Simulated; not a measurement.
# TiCH₂+ (sextet): one geometry, many settings at a displaced geometry (v1)

What do other methods and options give for TiCH₂+ (sextet) at this geometry, and how long do they take?

The runs use an electronic-structure code, Gaussian basis; the settings change from run to run.

16 further runs of the same task are left out: 7 that didn't finish, 9 set aside as unsound or not needed.

## Step 1: What is computed

The geometry is a PBE0/def2-TZVP stationary point (not a proven minimum) with its atoms shifted at random (size 0.040 Å).

4 atoms, charge 1, spin multiplicity 6.

Atoms are counted from 1 here; the program's logs count them from 0.

Bond lengths: Ti1–C2 2.449 Å, C2–H3 1.143 Å, C2–H4 1.105 Å. Angles: Ti1–C2–H3 105.8°, Ti1–C2–H4 105.4°, H3–C2–H4 138.9°.

## Step 2: CCSDT(Q)/B on ROHF/STO-3G

File in.yaml:

```yaml
crystal:
  periodic: [false, false, false]
  atoms:
    - {symbol: Ti, position_ang: [-0.007053, 0.002749, 0.564814]}
    - {symbol: C, position_ang: [0.059100, -0.013393, -1.883001]}
    - {symbol: H, position_ang: [-0.133259, 1.065718, -2.207391]}
    - {symbol: H, position_ang: [-0.236036, -1.036698, -2.177589]}
basis:
  gaussian: {orbitals: STO-3G}
total_charge: 1
magnetization: {spin_polarized: false, initial_magnetization: 5}
correlation: {method: ccsdt_q_b, electrons: outside_noble_gas}
scf: {lower_state_search: off}
```

Started as:

```
dft run in.yaml --threads 1 --pin off --events-out ev --progress --plain --max-ram 2393MiB
```

What it wrote, cut to the lines that bear on the results:

```text
Functional definition: HF
  name "HF"
  cite "Fock, Z. Phys. 61, 126 (1930) doi:10.1007/BF01340294"
  parent pbe
[...]
483 factors; integrals over basis functions are off by at most 2.3e-7 eV
[...]
mean field -23888.52827922 eV, -877.8872220353 hartree, gradient 1.9e-6 eV, S^2 8.750000; 0 other end points of the search recorded, 0 dependent functions left out
10 core orbitals not correlated: weight in the atoms' cores, before any rotation towards them, 1.000 or more for the frozen orbitals, at most 0.000 for the correlated occupied ones
reference -23888.52827922 eV, -877.8872220353 hartree; 7, 2 occupied and 8, 13 virtual orbitals, 483 factors
second order -0.85317554 eV of doubles, -0.06035708 eV of singles
cycle   1  -1.21322926 eV  change   -3.0e-1 eV  update   4.6e-2
[...]
cycle  86  -1.44337856 eV  change    2.4e-7 eV  update   9.7e-7
perturbative correction -0.00033758 eV, -0.0000124060 hartree
WARN: these amplitudes may be one of several solutions (largest doubles amplitude 0.63, level shift 0.00 eV)
Total energy: -23889.97199536 eV, -877.9402776250 hartree
Checks for a lower state left out: stability, starts, cluster_reference, orbital_swaps, neighbouring_geometries, increment
```

It took 4 s on 1 thread of Arm Neoverse V2, shared host.

From the report: correlation -1.4437 eV; T1 0.079; largest double amplitude 0.63. The report flags that the cluster equations may have other roots.

## Step 3: BCCD(T) on ROHF/def2-SVP

in.yaml: that of step 2 with these lines changed.

```diff
@@ -8,6 +8,6 @@
 basis:
-  gaussian: {orbitals: STO-3G}
+  gaussian: {orbitals: def2-SVP}
 total_charge: 1
 magnetization: {spin_polarized: false, initial_magnetization: 5}
-correlation: {method: ccsdt_q_b, electrons: outside_noble_gas}
-scf: {lower_state_search: off}
+correlation: {method: bccd_t, electrons: outside_noble_gas}
+accuracy: high
```

The command is unchanged.

What it wrote, cut to the lines that bear on the results:

```text
Functional definition: HF
  name "HF"
  cite "Fock, Z. Phys. 61, 126 (1930) doi:10.1007/BF01340294"
  parent pbe
[...]
1224 factors; integrals over basis functions are off by at most 4.0e-9 eV
[...]
mean field -24135.76456202 eV, -886.9729878456 hartree, gradient 4.5e-8 eV, S^2 8.750000; 26 other end points of the search recorded, 0 dependent functions left out
[...]
determinant -24135.76456202 eV, -886.9729878456 hartree, with singles and doubles -24139.52610965 eV, -887.1112221711 hartree
determinant -24135.75277629 eV, -886.9725547278 hartree, with singles and doubles -24139.51305287 eV, -887.1107423432 hartree
determinant -24135.70868795 eV, -886.9709345112 hartree, with singles and doubles -24139.47695402 eV, -887.1094157352 hartree
determinant -24135.61825151 eV, -886.9676110332 hartree, with singles and doubles -24139.37262906 eV, -887.1055818633 hartree
[...]
determinant -24135.49104948 eV, -886.9629364451 hartree, with no singles and doubles
determinant -24135.34916017 eV, -886.9577221089 hartree, with singles and doubles -24139.31714960 eV, -887.1035430311 hartree
determinant -24135.31024452 eV, -886.9562919853 hartree, with no singles and doubles
determinant -24135.30822697 eV, -886.9562178416 hartree, with no singles and doubles
determinant -24135.30822665 eV, -886.9562178300 hartree, with no singles and doubles
10 core orbitals not correlated: weight in the atoms' cores, before any rotation towards them, 1.000 or more for the frozen orbitals, at most 0.000 for the correlated occupied ones
reference -24135.76456202 eV, -886.9729878456 hartree; 7, 2 occupied and 38, 43 virtual orbitals, 1224 factors
second order -2.96713254 eV of doubles, -0.07860485 eV of singles
cycle   1  -3.79273991 eV  change   -1.4e-2 eV  update   1.5e-2
[...]
cycle 123  -3.78138598 eV  change   2.1e-11 eV  update  9.4e-10
perturbative correction -0.07102930 eV, -0.0026102788 hartree
Total energy: -24139.61697731 eV, -887.1145614961 hartree
```

It took 3.4 min on 1 thread of Arm Neoverse V2, shared host.

From the report: correlation -3.8524 eV; largest double amplitude 0.07.

## Step 4: CCSDT(Q) on UHF/6-31G

File in.yaml:

```yaml
crystal:
  periodic: [false, false, false]
  atoms:
    - {symbol: Ti, position_ang: [-0.007053, 0.002749, 0.564814]}
    - {symbol: C, position_ang: [0.059100, -0.013393, -1.883001]}
    - {symbol: H, position_ang: [-0.133259, 1.065718, -2.207391]}
    - {symbol: H, position_ang: [-0.236036, -1.036698, -2.177589]}
basis:
  gaussian: {orbitals: 6-31G, point_charges: [{charge: -1.00, position_ang: [4.399, 0.134, -0.506]}]}
total_charge: 1
magnetization: {spin_polarized: true, initial_magnetization: 5}
correlation: {method: ccsdt_q, electrons: outside_noble_gas}
scf: {lower_state_search: light}
```

Launched as before.

What it wrote, cut to the lines that bear on the results:

```text
Functional definition: HF
  name "HF"
  cite "Fock, Z. Phys. 61, 126 (1930) doi:10.1007/BF01340294"
  parent pbe
[...]
939 factors; integrals over basis functions are off by at most 1.1e-7 eV
[...]
mean field -24140.78302704 eV, -887.1574130333 hartree, gradient 4.3e-9 eV, S^2 8.767951; 22 other end points of the search recorded, 0 dependent functions left out
determinant -24140.78302704 eV, -887.1574130333 hartree, with singles and doubles -24143.00619307 eV, -887.2391128780 hartree
determinant -24140.77190313 eV, -887.1570042371 hartree, with singles and doubles -24142.99274651 eV, -887.2386187259 hartree
determinant -24140.64826841 eV, -887.1524607451 hartree, with singles and doubles -24142.85335057 eV, -887.2334960196 hartree
determinant -24140.56565428 eV, -887.1494247319 hartree, with singles and doubles -24142.93147780 eV, -887.2363671424 hartree
[...]
determinant -24140.64826841 eV, -887.1524607451 hartree, with singles and doubles -24142.94561543 eV, -887.2368866906 hartree
determinant -24140.56565428 eV, -887.1494247319 hartree, with singles and doubles -24143.00509755 eV, -887.2390726183 hartree
determinant -24140.43077411 eV, -887.1444679770 hartree, with singles and doubles -24142.91622561 eV, -887.2358066347 hartree
determinant -24140.18366075 eV, -887.1353867283 hartree, with no singles and doubles
10 core orbitals not correlated: weight in the atoms' cores, before any rotation towards them, 1.000 or more for the frozen orbitals, at most 0.000 for the correlated occupied ones
reference -24140.78302704 eV, -887.1574130333 hartree; 7, 2 occupied and 25, 30 virtual orbitals, 939 factors
second order -1.69623414 eV of doubles, -0.00000000 eV of singles
cycle   1  -2.03162545 eV  change   -3.4e-1 eV  update   4.6e-2
[...]
cycle 298  -2.29011863 eV  change    3.1e-8 eV  update   7.4e-8
perturbative correction -0.00335007 eV, -0.0001231129 hartree
Total energy: -24143.07649574 eV, -887.2416964533 hartree
```

Wall time 4.9 min (1 thread of Arm Neoverse V2, shared host).

From the report: ⟨S²⟩ of the determinant 8.768 (pure sextet: 8.75); correlation -2.2935 eV; T1 0.148; largest double amplitude 0.43.

## Step 5: All runs side by side

 † marks a result that the program doubts.

```csv
level,correlated,functions,energy (eV),time
CCSDT(Q)/B on ROHF/STO-3G †,outside noble gas,25,-23889.9720,4 s
BCCD(T) on ROHF/def2-SVP,outside noble gas,55,-24139.6170,3.4 min
CCSDT(Q) on UHF/6-31G (beside a point charge),outside noble gas,42,-24143.0765,4.9 min
```

## Step 6: Results

```
quantity                                                   value
    runs                                                       3
quickest                        CCSDT(Q)/B on ROHF/STO-3G †, 4 s
 slowest  CCSDT(Q) on UHF/6-31G (beside a point charge), 4.9 min
```

**Reading.** Total energies in different bases, with other cores or another treatment of relativity can't be set against each other. CCSDT(Q) on UHF/6-31G (beside a point charge) took 73 times as long as CCSDT(Q)/B on ROHF/STO-3G †; the jobs differ in more than the method.
